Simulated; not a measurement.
# BH₃Br (doublet): wB97M-V, B2PLYP, RPA-PBE over a scan of the distance B1–H4 along a hydrogen transfer, cc-pVDZ, part 2 of 3

Gaussian basis; cc-pVDZ, all electrons in the functionals, frozen cores in the correlation of double hybrids and RPA.

## (10) wB97M-V, 1.554 Å

Contents of in.yaml:

```yaml
crystal:
  periodic: [false, false, false]
  atoms:
    - {symbol: B, position_ang: [-2.632712, 0.000000, 0.000000]}
    - {symbol: H, position_ang: [-3.229445, 1.033571, 0.000000]}
    - {symbol: H, position_ang: [-3.229445, -1.033571, 0.000000]}
    - {symbol: H, position_ang: [-1.078712, 0.000000, 0.000000]}
    - {symbol: Br, position_ang: [0.451288, 0.000000, 0.000000]}
basis:
  gaussian: {orbitals: cc-pVDZ}
magnetization: {spin_polarized: true, initial_magnetization: 1}
hamiltonian: {xc: {name: wB97M-V}}
output: {forces: true, orbitals: {seedname: orbitals}}
```

Started as:

```bash
$ dft run in.yaml --threads 1 --pin off --events-out ev --progress --plain --max-ram 2393MiB
```

The log of the run:

```text
Functional definition: wB97M-V
  name "wB97M-V"
  cite "Mardirossian & Head-Gordon, J. Chem. Phys. 144, 214110 (2016) doi:10.1063/1.4952647"
  cite "Becke, J. Chem. Phys. 107, 8554 (1997) doi:10.1063/1.475007"
  cite "Vydrov & Van Voorhis, J. Chem. Phys. 133, 244103 (2010) doi:10.1063/1.3521275"
  # Of w^i u^j: cxij and so on, Table III.
  parameter omega = 0.3/bohr
  parameter cx = 0.15
  parameter cx01 = 1.007
  parameter cx10 = 0.259
  parameter css00 = 0.443
  parameter css04 = -1.437
  parameter css10 = -4.535
  parameter css20 = -3.390
  parameter css43 = 4.278
  parameter cos00 = 1.000
  parameter cos10 = 1.358
  parameter cos20 = 2.924
  parameter cos21 = -8.812
  parameter cos60 = -1.390
  parameter cos61 = 9.142
  parameter b = 6.0
  parameter c = 0.01
  gx(w, u) = 1 - cx + cx01*u + cx10*w
  gss(w, u) = css00 + css04*u^4 + css10*w + css20*w^2 + css43*w^4*u^3
  gos(w, u) = cos00 + cos10*w + (cos20 + cos21*u)*w^2 + (cos60 + cos61*u)*w^6
  exchange = spin_sum(e_x_unif_sr(omega)*gx(b97_w, b97_u_x)) + cx*exact_x_sr(omega) + exact_x_lr(omega)
  correlation = spin_sum(e_c_pw_mod_same_spin*gss(b97_w, b97_u_same))
      + integral(e_c_pw_mod_opposite_spin*gos(b97_w_opposite, b97_u_opposite)) + vv10(b, c)
576 factors; integrals over basis functions are off by at most 1.3e-3 eV
156 factors; integrals over basis functions are off by at most 1.2e-5 eV
mean field evaluation 1: about -70762.4795 eV, gradient 6.7e0 eV
mean field evaluation 2: about -70762.8005 eV, gradient 3.7e0 eV
mean field evaluation 4: about -70762.8918 eV, gradient 2.1e-1 eV
mean field evaluation 8: about -70762.9055 eV, gradient 2.5e-2 eV
mean field evaluation 16: about -70762.9055 eV, gradient 2.6e-5 eV
mean field -70762.90548125 eV, -2600.4888116160 hartree, gradient 2.6e-5 eV, S^2 0.754603; 0 other end points of the search recorded, 0 dependent functions left out
the calculation of the forces begins
reference -70762.90551454 eV, -2600.4888128394 hartree; 22, 21 occupied and 34, 35 virtual orbitals, 576 factors
Total energy: -70762.90551454 eV, -2600.4888128394 hartree
Atom 0 at    -2.632712     0.000000     0.000000 Å, force    -0.152443     0.000000    -0.000000 eV/Å
Atom 1 at    -3.229445     1.033571     0.000000 Å, force     0.300383     0.337509    -0.000000 eV/Å
Atom 2 at    -3.229445    -1.033571     0.000000 Å, force     0.300383    -0.337509     0.000000 eV/Å
Atom 3 at    -1.078712     0.000000     0.000000 Å, force    -1.735216    -0.000000     0.000000 eV/Å
Atom 4 at     0.451288     0.000000     0.000000 Å, force     1.286894     0.000000    -0.000000 eV/Å
Dipole moment:    -0.514872    -0.000000    -0.000000 e Å
```

Wall time 9 s (1 thread of Arm Neoverse V2, shared host).

From the report: ⟨S²⟩ of the determinant 0.755 (pure doublet: 0.75).

From 1.194 Å: +0.470 eV.

## (11) B2PLYP, 1.110 Å

Contents of in.yaml:

```yaml
crystal:
  periodic: [false, false, false]
  atoms:
    - {symbol: B, position_ang: [-2.627938, 0.000000, 0.000000]}
    - {symbol: H, position_ang: [-3.224671, 1.033571, 0.000000]}
    - {symbol: H, position_ang: [-3.224671, -1.033571, 0.000000]}
    - {symbol: H, position_ang: [-1.517938, 0.000000, 0.000000]}
    - {symbol: Br, position_ang: [0.456062, 0.000000, 0.000000]}
basis:
  gaussian: {orbitals: cc-pVDZ}
magnetization: {spin_polarized: true, initial_magnetization: 1}
hamiltonian: {xc: {name: B2PLYP}}
correlation: {electrons: outside_noble_gas}
```

The command is unchanged.

The log of the run, shortened:

```text
Functional definition: B2PLYP
  name "B2PLYP"
  cite "Grimme, J. Chem. Phys. 124, 034108 (2006) doi:10.1063/1.2148954"
  cite "Becke, Phys. Rev. A 38, 3098 (1988) doi:10.1103/PhysRevA.38.3098"
  cite "Lee, Yang & Parr, Phys. Rev. B 37, 785 (1988) doi:10.1103/PhysRevB.37.785"
[...]
574 factors; integrals over basis functions are off by at most 1.3e-3 eV
[...]
mean field -70753.48208938 eV, -2600.1425083521 hartree, gradient 3.6e-6 eV, S^2 0.754533; 4 other end points of the search recorded, 0 dependent functions left out
15 core orbitals not correlated: weight in the atoms' cores, before any rotation towards them, 1.000 or more for the frozen orbitals, at most 0.000 for the correlated occupied ones
reference -70753.48221903 eV, -2600.1425131167 hartree; 7, 6 occupied and 34, 35 virtual orbitals, 574 factors
second order -6.42766461 eV of doubles, -0.00000000 eV of singles
Total energy: -70755.21768848 eV, -2600.2062904424 hartree
```

Run time: 3 s. Hardware: 1 thread of Arm Neoverse V2, shared host.

From the report: ⟨S²⟩ of the determinant 0.755 (pure doublet: 0.75).

## (12) B2PLYP, 1.194 Å

Contents of in.yaml:

```yaml
crystal:
  periodic: [false, false, false]
  atoms:
    - {symbol: B, position_ang: [-2.628835, 0.000000, 0.000000]}
    - {symbol: H, position_ang: [-3.225569, 1.033571, 0.000000]}
    - {symbol: H, position_ang: [-3.225569, -1.033571, 0.000000]}
    - {symbol: H, position_ang: [-1.435370, 0.000000, 0.000000]}
    - {symbol: Br, position_ang: [0.455165, 0.000000, 0.000000]}
basis:
  gaussian: {orbitals: cc-pVDZ}
magnetization: {spin_polarized: true, initial_magnetization: 1}
hamiltonian: {xc: {name: B2PLYP}}
correlation: {electrons: outside_noble_gas}
```

Launched as before.

The log of the run, shortened:

```text
Functional definition: B2PLYP
  name "B2PLYP"
  cite "Grimme, J. Chem. Phys. 124, 034108 (2006) doi:10.1063/1.2148954"
  cite "Becke, Phys. Rev. A 38, 3098 (1988) doi:10.1103/PhysRevA.38.3098"
  cite "Lee, Yang & Parr, Phys. Rev. B 37, 785 (1988) doi:10.1103/PhysRevB.37.785"
[...]
575 factors; integrals over basis functions are off by at most 1.7e-3 eV
[...]
mean field -70753.59419361 eV, -2600.1466281066 hartree, gradient 8.0e-6 eV, S^2 0.755809; 4 other end points of the search recorded, 0 dependent functions left out
15 core orbitals not correlated: weight in the atoms' cores, before any rotation towards them, 1.000 or more for the frozen orbitals, at most 0.000 for the correlated occupied ones
reference -70753.59432289 eV, -2600.1466328574 hartree; 7, 6 occupied and 34, 35 virtual orbitals, 575 factors
second order -6.51807499 eV of doubles, -0.00000000 eV of singles
Total energy: -70755.35420314 eV, -2600.2113072636 hartree
```

Run time: 3 s. Hardware: 1 thread of Arm Neoverse V2, shared host.

From the report: ⟨S²⟩ of the determinant 0.756 (pure doublet: 0.75).

## (13) B2PLYP, 1.245 Å

Contents of in.yaml:

```yaml
crystal:
  periodic: [false, false, false]
  atoms:
    - {symbol: B, position_ang: [-2.629390, 0.000000, 0.000000]}
    - {symbol: H, position_ang: [-3.226123, 1.033571, 0.000000]}
    - {symbol: H, position_ang: [-3.226123, -1.033571, 0.000000]}
    - {symbol: H, position_ang: [-1.384390, 0.000000, 0.000000]}
    - {symbol: Br, position_ang: [0.454610, 0.000000, 0.000000]}
basis:
  gaussian: {orbitals: cc-pVDZ}
magnetization: {spin_polarized: true, initial_magnetization: 1}
hamiltonian: {xc: {name: B2PLYP}}
correlation: {electrons: outside_noble_gas}
```

The command is unchanged.

The log of the run, shortened:

```text
Functional definition: B2PLYP
  name "B2PLYP"
  cite "Grimme, J. Chem. Phys. 124, 034108 (2006) doi:10.1063/1.2148954"
  cite "Becke, Phys. Rev. A 38, 3098 (1988) doi:10.1103/PhysRevA.38.3098"
  cite "Lee, Yang & Parr, Phys. Rev. B 37, 785 (1988) doi:10.1103/PhysRevB.37.785"
[...]
576 factors; integrals over basis functions are off by at most 1.8e-3 eV
[...]
mean field -70753.58111792 eV, -2600.1461475837 hartree, gradient 2.7e-6 eV, S^2 0.756937; 4 other end points of the search recorded, 0 dependent functions left out
15 core orbitals not correlated: weight in the atoms' cores, before any rotation towards them, 1.000 or more for the frozen orbitals, at most 0.000 for the correlated occupied ones
reference -70753.58124698 eV, -2600.1461523267 hartree; 7, 6 occupied and 34, 35 virtual orbitals, 576 factors
second order -6.57603406 eV of doubles, -0.00000000 eV of singles
Total energy: -70755.35677618 eV, -2600.2114018211 hartree
```

Wall time 3.1 s (1 thread of Arm Neoverse V2, shared host).

From the report: ⟨S²⟩ of the determinant 0.757 (pure doublet: 0.75).

From 1.194 Å: -0.003 eV.

## (14) B2PLYP, 1.296 Å

Contents of in.yaml:

```yaml
crystal:
  periodic: [false, false, false]
  atoms:
    - {symbol: B, position_ang: [-2.629938, 0.000000, 0.000000]}
    - {symbol: H, position_ang: [-3.226671, 1.033571, 0.000000]}
    - {symbol: H, position_ang: [-3.226671, -1.033571, 0.000000]}
    - {symbol: H, position_ang: [-1.333938, 0.000000, 0.000000]}
    - {symbol: Br, position_ang: [0.454062, 0.000000, 0.000000]}
basis:
  gaussian: {orbitals: cc-pVDZ}
magnetization: {spin_polarized: true, initial_magnetization: 1}
hamiltonian: {xc: {name: B2PLYP}}
correlation: {electrons: outside_noble_gas}
```

Same command.

The log of the run, shortened:

```text
Functional definition: B2PLYP
  name "B2PLYP"
  cite "Grimme, J. Chem. Phys. 124, 034108 (2006) doi:10.1063/1.2148954"
  cite "Becke, Phys. Rev. A 38, 3098 (1988) doi:10.1103/PhysRevA.38.3098"
  cite "Lee, Yang & Parr, Phys. Rev. B 37, 785 (1988) doi:10.1103/PhysRevB.37.785"
[...]
576 factors; integrals over basis functions are off by at most 1.9e-3 eV
[...]
mean field -70753.52871832 eV, -2600.1442219338 hartree, gradient 3.3e-6 eV, S^2 0.758296; 4 other end points of the search recorded, 0 dependent functions left out
15 core orbitals not correlated: weight in the atoms' cores, before any rotation towards them, 1.000 or more for the frozen orbitals, at most 0.000 for the correlated occupied ones
reference -70753.52884721 eV, -2600.1442266705 hartree; 7, 6 occupied and 34, 35 virtual orbitals, 576 factors
second order -6.63196347 eV of doubles, -0.00000000 eV of singles
Total energy: -70755.31947734 eV, -2600.2100311143 hartree
```

Wall time 2.9 s (1 thread of Arm Neoverse V2, shared host).

From the report: ⟨S²⟩ of the determinant 0.758 (pure doublet: 0.75).

From 1.194 Å: +0.035 eV.

## (15) B2PLYP, 1.348 Å

Contents of in.yaml:

```yaml
crystal:
  periodic: [false, false, false]
  atoms:
    - {symbol: B, position_ang: [-2.630497, 0.000000, 0.000000]}
    - {symbol: H, position_ang: [-3.227230, 1.033571, 0.000000]}
    - {symbol: H, position_ang: [-3.227230, -1.033571, 0.000000]}
    - {symbol: H, position_ang: [-1.282497, 0.000000, 0.000000]}
    - {symbol: Br, position_ang: [0.453503, 0.000000, 0.000000]}
basis:
  gaussian: {orbitals: cc-pVDZ}
magnetization: {spin_polarized: true, initial_magnetization: 1}
hamiltonian: {xc: {name: B2PLYP}}
correlation: {electrons: outside_noble_gas}
```

The command is unchanged.

The log of the run, shortened:

```text
Functional definition: B2PLYP
  name "B2PLYP"
  cite "Grimme, J. Chem. Phys. 124, 034108 (2006) doi:10.1063/1.2148954"
  cite "Becke, Phys. Rev. A 38, 3098 (1988) doi:10.1103/PhysRevA.38.3098"
  cite "Lee, Yang & Parr, Phys. Rev. B 37, 785 (1988) doi:10.1103/PhysRevB.37.785"
[...]
576 factors; integrals over basis functions are off by at most 1.9e-3 eV
[...]
mean field -70753.45052727 eV, -2600.1413484660 hartree, gradient 3.5e-6 eV, S^2 0.759806; 0 other end points of the search recorded, 0 dependent functions left out
15 core orbitals not correlated: weight in the atoms' cores, before any rotation towards them, 1.000 or more for the frozen orbitals, at most 0.000 for the correlated occupied ones
reference -70753.45065606 eV, -2600.1413531989 hartree; 7, 6 occupied and 34, 35 virtual orbitals, 576 factors
second order -6.68410233 eV of doubles, -0.00000000 eV of singles
Total energy: -70755.25536369 eV, -2600.2076749810 hartree
```

It took 2.1 s on 1 thread of Arm Neoverse V2, shared host.

From the report: ⟨S²⟩ of the determinant 0.760 (pure doublet: 0.75).

From 1.194 Å: +0.099 eV.

## (16) B2PLYP, 1.399 Å

Contents of in.yaml:

```yaml
crystal:
  periodic: [false, false, false]
  atoms:
    - {symbol: B, position_ang: [-2.631046, 0.000000, 0.000000]}
    - {symbol: H, position_ang: [-3.227779, 1.033571, 0.000000]}
    - {symbol: H, position_ang: [-3.227779, -1.033571, 0.000000]}
    - {symbol: H, position_ang: [-1.232046, 0.000000, 0.000000]}
    - {symbol: Br, position_ang: [0.452954, 0.000000, 0.000000]}
basis:
  gaussian: {orbitals: cc-pVDZ}
magnetization: {spin_polarized: true, initial_magnetization: 1}
hamiltonian: {xc: {name: B2PLYP}}
correlation: {electrons: outside_noble_gas}
```

Same command.

The log of the run, shortened:

```text
Functional definition: B2PLYP
  name "B2PLYP"
  cite "Grimme, J. Chem. Phys. 124, 034108 (2006) doi:10.1063/1.2148954"
  cite "Becke, Phys. Rev. A 38, 3098 (1988) doi:10.1103/PhysRevA.38.3098"
  cite "Lee, Yang & Parr, Phys. Rev. B 37, 785 (1988) doi:10.1103/PhysRevB.37.785"
[...]
576 factors; integrals over basis functions are off by at most 1.8e-3 eV
[...]
mean field -70753.36214169 eV, -2600.1381003557 hartree, gradient 3.1e-6 eV, S^2 0.761146; 0 other end points of the search recorded, 0 dependent functions left out
15 core orbitals not correlated: weight in the atoms' cores, before any rotation towards them, 1.000 or more for the frozen orbitals, at most 0.000 for the correlated occupied ones
reference -70753.36227048 eV, -2600.1381050887 hartree; 7, 6 occupied and 34, 35 virtual orbitals, 576 factors
second order -6.72664664 eV of doubles, -0.00000000 eV of singles
Total energy: -70755.17846507 eV, -2600.2048490090 hartree
```

Wall time 2.1 s (1 thread of Arm Neoverse V2, shared host).

From the report: ⟨S²⟩ of the determinant 0.761 (pure doublet: 0.75).

From 1.194 Å: +0.176 eV.

## (17) B2PLYP, 1.451 Å

Contents of in.yaml:

```yaml
crystal:
  periodic: [false, false, false]
  atoms:
    - {symbol: B, position_ang: [-2.631605, 0.000000, 0.000000]}
    - {symbol: H, position_ang: [-3.228338, 1.033571, 0.000000]}
    - {symbol: H, position_ang: [-3.228338, -1.033571, 0.000000]}
    - {symbol: H, position_ang: [-1.180605, 0.000000, 0.000000]}
    - {symbol: Br, position_ang: [0.452395, 0.000000, 0.000000]}
basis:
  gaussian: {orbitals: cc-pVDZ}
magnetization: {spin_polarized: true, initial_magnetization: 1}
hamiltonian: {xc: {name: B2PLYP}}
correlation: {electrons: outside_noble_gas}
```

The command is unchanged.

The log of the run, shortened:

```text
Functional definition: B2PLYP
  name "B2PLYP"
  cite "Grimme, J. Chem. Phys. 124, 034108 (2006) doi:10.1063/1.2148954"
  cite "Becke, Phys. Rev. A 38, 3098 (1988) doi:10.1103/PhysRevA.38.3098"
  cite "Lee, Yang & Parr, Phys. Rev. B 37, 785 (1988) doi:10.1103/PhysRevB.37.785"
[...]
576 factors; integrals over basis functions are off by at most 1.6e-3 eV
[...]
mean field -70753.26974554 eV, -2600.1347048598 hartree, gradient 8.4e-6 eV, S^2 0.761998; 0 other end points of the search recorded, 0 dependent functions left out
15 core orbitals not correlated: weight in the atoms' cores, before any rotation towards them, 1.000 or more for the frozen orbitals, at most 0.000 for the correlated occupied ones
reference -70753.26987446 eV, -2600.1347095977 hartree; 7, 6 occupied and 34, 35 virtual orbitals, 576 factors
second order -6.75748993 eV of doubles, -0.00000000 eV of singles
Total energy: -70755.09439674 eV, -2600.2017595548 hartree
```

Run time: 2.1 s. Hardware: 1 thread of Arm Neoverse V2, shared host.

From the report: ⟨S²⟩ of the determinant 0.762 (pure doublet: 0.75).

From 1.194 Å: +0.260 eV.

## (18) B2PLYP, 1.502 Å

Contents of in.yaml:

```yaml
crystal:
  periodic: [false, false, false]
  atoms:
    - {symbol: B, position_ang: [-2.632153, 0.000000, 0.000000]}
    - {symbol: H, position_ang: [-3.228886, 1.033571, 0.000000]}
    - {symbol: H, position_ang: [-3.228886, -1.033571, 0.000000]}
    - {symbol: H, position_ang: [-1.130153, 0.000000, 0.000000]}
    - {symbol: Br, position_ang: [0.451847, 0.000000, 0.000000]}
basis:
  gaussian: {orbitals: cc-pVDZ}
magnetization: {spin_polarized: true, initial_magnetization: 1}
hamiltonian: {xc: {name: B2PLYP}}
correlation: {electrons: outside_noble_gas}
```

Launched as before.

The log of the run, shortened:

```text
Functional definition: B2PLYP
  name "B2PLYP"
  cite "Grimme, J. Chem. Phys. 124, 034108 (2006) doi:10.1063/1.2148954"
  cite "Becke, Phys. Rev. A 38, 3098 (1988) doi:10.1103/PhysRevA.38.3098"
  cite "Lee, Yang & Parr, Phys. Rev. B 37, 785 (1988) doi:10.1103/PhysRevB.37.785"
[...]
576 factors; integrals over basis functions are off by at most 1.4e-3 eV
[...]
mean field -70753.18214392 eV, -2600.1314855598 hartree, gradient 6.5e-6 eV, S^2 0.762014; 0 other end points of the search recorded, 0 dependent functions left out
15 core orbitals not correlated: weight in the atoms' cores, before any rotation towards them, 1.000 or more for the frozen orbitals, at most 0.000 for the correlated occupied ones
reference -70753.18227309 eV, -2600.1314903067 hartree; 7, 6 occupied and 34, 35 virtual orbitals, 576 factors
second order -6.77268095 eV of doubles, -0.00000000 eV of singles
Total energy: -70755.01089695 eV, -2600.1986909939 hartree
```

Wall time 2.1 s (1 thread of Arm Neoverse V2, shared host).

From the report: ⟨S²⟩ of the determinant 0.762 (pure doublet: 0.75).

From 1.194 Å: +0.343 eV.

## (19) B2PLYP, 1.554 Å

Contents of in.yaml:

```yaml
crystal:
  periodic: [false, false, false]
  atoms:
    - {symbol: B, position_ang: [-2.632712, 0.000000, 0.000000]}
    - {symbol: H, position_ang: [-3.229445, 1.033571, 0.000000]}
    - {symbol: H, position_ang: [-3.229445, -1.033571, 0.000000]}
    - {symbol: H, position_ang: [-1.078712, 0.000000, 0.000000]}
    - {symbol: Br, position_ang: [0.451288, 0.000000, 0.000000]}
basis:
  gaussian: {orbitals: cc-pVDZ}
magnetization: {spin_polarized: true, initial_magnetization: 1}
hamiltonian: {xc: {name: B2PLYP}}
correlation: {electrons: outside_noble_gas}
```

Launched as before.

The log of the run, shortened:

```text
Functional definition: B2PLYP
  name "B2PLYP"
  cite "Grimme, J. Chem. Phys. 124, 034108 (2006) doi:10.1063/1.2148954"
  cite "Becke, Phys. Rev. A 38, 3098 (1988) doi:10.1103/PhysRevA.38.3098"
  cite "Lee, Yang & Parr, Phys. Rev. B 37, 785 (1988) doi:10.1103/PhysRevB.37.785"
[...]
576 factors; integrals over basis functions are off by at most 1.3e-3 eV
[...]
mean field -70753.09586383 eV, -2600.1283148247 hartree, gradient 4.5e-6 eV, S^2 0.761122; 0 other end points of the search recorded, 0 dependent functions left out
15 core orbitals not correlated: weight in the atoms' cores, before any rotation towards them, 1.000 or more for the frozen orbitals, at most 0.000 for the correlated occupied ones
reference -70753.09599335 eV, -2600.1283195846 hartree; 7, 6 occupied and 34, 35 virtual orbitals, 576 factors
second order -6.77167927 eV of doubles, -0.00000000 eV of singles
Total energy: -70754.92434675 eV, -2600.1955103329 hartree
```

Wall time 2.1 s (1 thread of Arm Neoverse V2, shared host).

From the report: ⟨S²⟩ of the determinant 0.761 (pure doublet: 0.75).

From 1.194 Å: +0.430 eV.

## (20) RPA-PBE, 1.110 Å

Contents of in.yaml:

```yaml
crystal:
  periodic: [false, false, false]
  atoms:
    - {symbol: B, position_ang: [-2.627938, 0.000000, 0.000000]}
    - {symbol: H, position_ang: [-3.224671, 1.033571, 0.000000]}
    - {symbol: H, position_ang: [-3.224671, -1.033571, 0.000000]}
    - {symbol: H, position_ang: [-1.517938, 0.000000, 0.000000]}
    - {symbol: Br, position_ang: [0.456062, 0.000000, 0.000000]}
basis:
  gaussian: {orbitals: cc-pVDZ}
magnetization: {spin_polarized: true, initial_magnetization: 1}
hamiltonian: {xc: {name: PBE}}
correlation: {method: rpa, electrons: outside_noble_gas}
```

The command is unchanged.

The log of the run, shortened:

```text
Functional definition: PBE
  name "PBE"
  cite "Perdew, Burke & Ernzerhof, Phys. Rev. Lett. 77, 3865 (1996) doi:10.1103/PhysRevLett.77.3865"
  parent pbe
[...]
574 factors; integrals over basis functions are off by at most 1.3e-3 eV
[...]
mean field -70755.92766891 eV, -2600.2323817423 hartree, gradient 4.2e-6 eV, S^2 0.751205; 10 other end points of the search recorded, 0 dependent functions left out
15 core orbitals not correlated: weight in the atoms' cores, before any rotation towards them, 1.000 or more for the frozen orbitals, at most 0.000 for the correlated occupied ones
reference -70714.59675489 eV, -2598.7134986668 hartree; 7, 6 occupied and 34, 35 virtual orbitals, 574 factors
Total energy: -70724.90157345 eV, -2599.0921937641 hartree
```

Run time: 7.5 s. Hardware: 1 thread of Arm Neoverse V2, shared host.

From the report: ⟨S²⟩ of the determinant 0.751 (pure doublet: 0.75).

## (21) RPA-PBE, 1.194 Å

Contents of in.yaml:

```yaml
crystal:
  periodic: [false, false, false]
  atoms:
    - {symbol: B, position_ang: [-2.628835, 0.000000, 0.000000]}
    - {symbol: H, position_ang: [-3.225569, 1.033571, 0.000000]}
    - {symbol: H, position_ang: [-3.225569, -1.033571, 0.000000]}
    - {symbol: H, position_ang: [-1.435370, 0.000000, 0.000000]}
    - {symbol: Br, position_ang: [0.455165, 0.000000, 0.000000]}
basis:
  gaussian: {orbitals: cc-pVDZ}
magnetization: {spin_polarized: true, initial_magnetization: 1}
hamiltonian: {xc: {name: PBE}}
correlation: {method: rpa, electrons: outside_noble_gas}
```

Launched as before.

The log of the run, shortened:

```text
Functional definition: PBE
  name "PBE"
  cite "Perdew, Burke & Ernzerhof, Phys. Rev. Lett. 77, 3865 (1996) doi:10.1103/PhysRevLett.77.3865"
  parent pbe
[...]
575 factors; integrals over basis functions are off by at most 1.7e-3 eV
[...]
mean field -70756.12658747 eV, -2600.2396918644 hartree, gradient 3.6e-6 eV, S^2 0.751376; 6 other end points of the search recorded, 0 dependent functions left out
15 core orbitals not correlated: weight in the atoms' cores, before any rotation towards them, 1.000 or more for the frozen orbitals, at most 0.000 for the correlated occupied ones
reference -70714.66667747 eV, -2598.7160682742 hartree; 7, 6 occupied and 34, 35 virtual orbitals, 575 factors
Total energy: -70725.03337904 eV, -2599.0970375305 hartree
```

It took 6 s on 1 thread of Arm Neoverse V2, shared host.

From the report: ⟨S²⟩ of the determinant 0.751 (pure doublet: 0.75).

[end of part 2 of 3]
